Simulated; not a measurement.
# Pd: response to strain

Pd is deformed so: equal xx and yy strain of +1 %. What stress and forces result, by LAPW, PAW and all-electron datasets made for the crystal?

Program: an electronic-structure code. Level of theory: DFT PBE, scalar-relativistic. These are calculated values, not measurements.

### 1 The starting structure

It takes space group Fm-3m (No. 225, cubic). Conventional cell: a = 3.890 Å, b = 3.890 Å, c = 3.890 Å, α = 90.00°, β = 90.00°, γ = 90.00°. Pd (site symmetry m-3m) has 12 Pd at 2.75 Å as nearest neighbours.

Coordinates:

```
Pd
1.0
     0.00000    1.94490    1.94490
     1.94490    0.00000    1.94490
     1.94490    1.94490    0.00000
Pd
1
Direct
  0.00000 0.00000 0.00000
```

### 2 The deformed structure

Space group Fm-3m before, I4/mmm after.

### 3 LAPW, all electrons

File input.yaml:

```yaml
crystal:
  lattice:
    - [0.0, 1.964349, 1.9449]
    - [1.964349, 0.0, 1.9449]
    - [1.964349, 1.964349, 0.0]
  atoms:
    - { symbol: Pd, position: [0.0, 0.0, 0.0] }
kpoints:
  mp_grid: { grid: [18, 18, 18] }
  band_path:
    path:
      - [0.0, 0.0, 0.0]
      - [0.0, 0.5, 0.5]
      - [0.25, 0.75, 0.5]
      - [0.0, 0.5, 0.0]
      - [0.0, 0.0, 0.0]
      - [0.5, 0.5, 0.0]
      - [0.3775125, 0.6224875, 0.0]
      - [-0.3775125, 0.3775125, 0.0]
      - [0.0, 0.0, 0.0]
    npoints: 5
scf:
  occupations: { method: fermi_dirac, width: 0.05 }
hamiltonian:
  xc: pbe
  pseudopotentials: { kind: all_electron, lapw: { basis_error: 0.00025 } }
output:
  forces: true
  stress: true
  eigenvalues: true
```

Command:

```
$ dft run input.yaml --threads 1 --pin off --max-ram 3072MiB --backend cpu --events-out ev --progress --plain --runs-dir out
```

The log of the run, shortened:

```text
LAPW: plane waves up to 8.919 Å⁻¹, error target 2.5e-4 eV per atom; small_component_spin mean_spin; Pd in spheres of 1.382 Å, 28 of its electrons in bands, Dirac shells []
[...]
Pseudopotentials: kind: all_electron
Pseudopotential: Pd, LAPW, valence charge 28, Koelling and Harmon's equation, gaussian nucleus
Functional definition: PBE
[...]
Crystal: 1 atoms, lattice volume = 15.009 Å³
Basis set: ecut = 303.105688104088 eV, 169 PW (Γ), exchange–correlation at level 2
Bands: 18, of which v1, the nominal top of the filled ones, is band 14 counted from 1 (13 counted from 0)
Symmetry: 16 space group operations
Space group: I4/mmm (ITA 139), of the structure as read, at distance tolerance 2.5e-5 Å
k-points: 480 of 5832
[...]
SCF iter   1: F=—  HF=-137307.598832 eV  |F-HF|=—  |Δ(HF+E_count)|=         —  Δρ=4.95e-2  dr2=2.08e-1  ethr=7.40e-4  ⟨swp⟩=2.8  Hψ=55296  notcnv=0
[...]
the basis was enlarged: its passes take 704.4 KiB over the memory plan, 1 of 1 planned eigensolver slots
[...]
SCF iter   7: F=-137306.687849 eV  HF=-137306.687849 eV  |F-HF|=9.02e-10  |Δ(HF+E_count)|=   3.77e-8  Δρ=2.43e-6  dr2=5.34e-10  ethr=1.03e-10  ⟨swp⟩=3.0  Hψ=25976  notcnv=0
[...]
NSCF: frozen V_eff on 41 k-points
SCF converged after 7 iterations
Free energy (F): -137306.687849 eV
[...]
E sigma→0 (E₀):  -137306.678612 eV
Entropy (-TS):   -0.018475 eV (-18.475 meV/atom)
Fermi energy:    21.013107 eV
[...]
--- Forces (eV/Å), atoms counted from 1 ---
  atom   1  Pd    -0.00000000     0.00000000    -0.00000000
[...]
--- Stress (GPa, compression-positive) ---
        3.378045       0.000000       0.000000
        0.000000       3.378045      -0.000000
        0.000000      -0.000000       3.923302
  P = ⅓ Tr σ = 3.5598 GPa (35.598 kbar)
--- Band table (eV; the first three rows and the last of 480) ---
  k-point 0: bands = ["-303.2774", "-303.2774", "-303.2734", "-303.2564", "-303.2547", "-63.0628", "-28.5785", "-28.5757", "-28.5757", "13.9911", "18.2169", "18.2169", "18.3070", "19.7664", "19.8601", "38.0173", "42.5586", "42.5586"]
[...]
```

Wall time 36 s (1 thread of Intel Xeon Platinum 8488C (Sapphire Rapids), shared host); peak memory 0.75 GiB.

In short: pressure 3.56 GPa; no gap.

### 4 PAW on the default files

File input.yaml:

```yaml
crystal:
  lattice:
    - [0.0, 1.964349, 1.9449]
    - [1.964349, 0.0, 1.9449]
    - [1.964349, 1.964349, 0.0]
  atoms:
    - { symbol: Pd, position: [0.0, 0.0, 0.0] }
kpoints:
  mp_grid: { grid: [18, 18, 18] }
scf:
  occupations: { method: fermi_dirac, width: 0.05 }
hamiltonian:
  xc: pbe
  pseudopotentials: { kind: paw }
output:
  forces: true
  stress: true
  eigenvalues: true
  efg: { contact_densities: true }
```

Command:

```
$ dft run input.yaml --threads 1 --pin off --max-ram 3072MiB --backend cpu --events-out ev --progress --plain --runs-dir out
```

The log of the run, shortened:

```text
Pd: output.efg is read without spin–orbit coupling, which moves field gradients at and beside such atoms by some per cent and up to a factor of two; PAW files take it under magnetization.noncollinear and magnetization.spin_orbit
[...]
Pseudopotentials: kind: paw
Pseudopotential: Pd, paw, valence charge 18, recommended cutoff 420 eV (normal)
[... 1 set-up line as earlier in the session ...]
[...]
Crystal: 1 atoms, lattice volume = 15.009 Å³
Basis set: ecut = 420 eV, 283 PW (Γ), exchange–correlation on 40×40×40 points (8 copies of the dense FFT grid, shifted against one another)
Bands: 13, of which v1, the nominal top of the filled ones, is band 9 counted from 1 (8 counted from 0)
[... 2 set-up lines as earlier in the session ...]
k-points: 480 of 5832
[...]
SCF converged after 6 iterations
Free energy (F): -6972.857828 eV
[...]
E sigma→0 (E₀):  -6972.848595 eV
Entropy (-TS):   -0.018466 eV (-18.466 meV/atom)
Fermi energy:    19.359413 eV
[...]
--- Forces (eV/Å), atoms counted from 1 ---
  atom   1  Pd     0.00000000     0.00000000     0.00000000
[...]
--- Stress (GPa, compression-positive) ---
        3.479040       0.000000      -0.000000
        0.000000       3.479040      -0.000000
       -0.000000      -0.000000       4.023089
  P = ⅓ Tr σ = 3.6604 GPa (36.604 kbar)
--- PAW observables at the nuclei: V_zz in 10²¹ V/m², potentials from the cell's mean, atoms counted from 1 ---
  atom   1  Pd V_zz =    +0.175217   η = 0.0000   by run symmetry: allowed
            electrostatic potential = -7255.323828 V   contact ρ = 865653.353603 e/Å³
--- Band table (eV; the first three rows and the last of 480) ---
  k-point 0: bands = ["-64.7182", "-30.2336", "-30.2306", "-30.2306", "12.3369", "16.5630", "16.5630", "16.6531", "18.1122", "18.2058", "36.3735", "40.9090", "40.9090"]
[...]
```

Wall time 3.8 s (1 thread of Intel Xeon Platinum 8488C (Sapphire Rapids), shared host); peak memory 0.44 GiB.

Result: pressure 3.66 GPa; no gap; Vzz Pd 0.18 (η = 0.00) (10²¹ V/m²).

### 5 All-electron PAW on datasets made for the crystal

input.yaml: that of step 4 with these lines changed.

```diff
@@ -13,3 +13,3 @@
   xc: pbe
-  pseudopotentials: { kind: paw }
+  pseudopotentials: { kind: all_electron, datasets: crystal }
 output:
```

Command:

```
$ dft run input.yaml --threads 1 --pin off --max-ram 3072MiB --backend cpu --events-out ev --progress --plain --runs-dir out
```

The log of the run, shortened:

```text
[...]
Pd: output.efg is read without spin–orbit coupling, which moves field gradients at and beside such atoms by some per cent and up to a factor of two; PAW files take it under magnetization.noncollinear and magnetization.spin_orbit
[...]
[... 1 set-up line as earlier in the session ...]
Pseudopotential: Pd, paw, valence charge 18, recommended cutoff 260 eV (normal), Koelling and Harmon's equation, gaussian nucleus
[... 1 set-up line as earlier in the session ...]
[...]
Crystal: 1 atoms, lattice volume = 15.009 Å³
Basis set: ecut = 260 eV, 137 PW (Γ), exchange–correlation on 30×30×30 points (8 copies of the dense FFT grid, shifted against one another)
Bands: 9, of which v1, the nominal top of the filled ones, is band 5 counted from 1 (4 counted from 0)
[... 2 set-up lines as earlier in the session ...]
k-points: 480 of 5832
[...]
Fermi energy:    21.013110 eV
[...]
  The terms above E_closure are by the made datasets' own strengths, without shells solved beside the bands.
--- Forces (eV/Å), atoms counted from 1 ---
  atom   1  Pd     0.00000000     0.00000000    -0.00000000
[...]
--- Stress (GPa, compression-positive) ---
        3.382636       0.000000       0.000000
        0.000000       3.382636      -0.000000
        0.000000      -0.000000       3.928276
  P = ⅓ Tr σ = 3.5645 GPa (35.645 kbar)
  It holds what live shells' own plane waves past their cutoff add
--- PAW observables at the nuclei: V_zz in 10²¹ V/m², potentials from the cell's mean, atoms counted from 1 ---
  atom   1  Pd V_zz =    +0.186822   η = 0.0000   by run symmetry: allowed
            electrostatic potential = -7255.380217 V   contact ρ = 865663.346226 e/Å³
--- Band table (eV; the first three rows and the last of 480) ---
  k-point 0: bands = ["13.9911", "18.2169", "18.2169", "18.3070", "19.7664", "19.8601", "38.0171"]
[...]
```

Run time: 13 s. Hardware: 1 thread of Intel Xeon Platinum 8488C (Sapphire Rapids), shared host; peak memory 0.57 GiB.

Result: pressure 3.56 GPa; no gap; Vzz Pd 0.19 (η = 0.00) (10²¹ V/m²).

### 6 Side by side

Stress (GPa, compression positive):

```
          method    xx    yy    zz    yz    xz    xy
            LAPW  3.38  3.38  3.92  0.00  0.00  0.00
             PAW  3.48  3.48  4.02  0.00  0.00  0.00
crystal datasets  3.38  3.38  3.93  0.00  0.00  0.00
```

| method | pressure (GPa) | Vzz Pd (10²¹ V/m²) | SCF cycles, all passes |
| --- | --- | --- | --- |
| LAPW | 3.56 | – | 7 |
| PAW | 3.66 | 0.18 | 6 |
| crystal datasets | 3.56 | 0.19 | 7 |

### 7 Results

```
                                 quantity                                           value
                                 pressure  LAPW 3.56, PAW 3.66, crystal datasets 3.56 GPa
largest shear or deviatoric stress (LAPW)                                        0.36 GPa
```

What this shows: The largest part of the stress beyond the pressure is 0.36 GPa in size, in the zz component. No run of the undeformed cell stands beside it, so the pressure holds what the given cell had before the change. PAW: stress within 0.10 GPa of LAPW. Crystal datasets: stress within 0.01 GPa of LAPW.
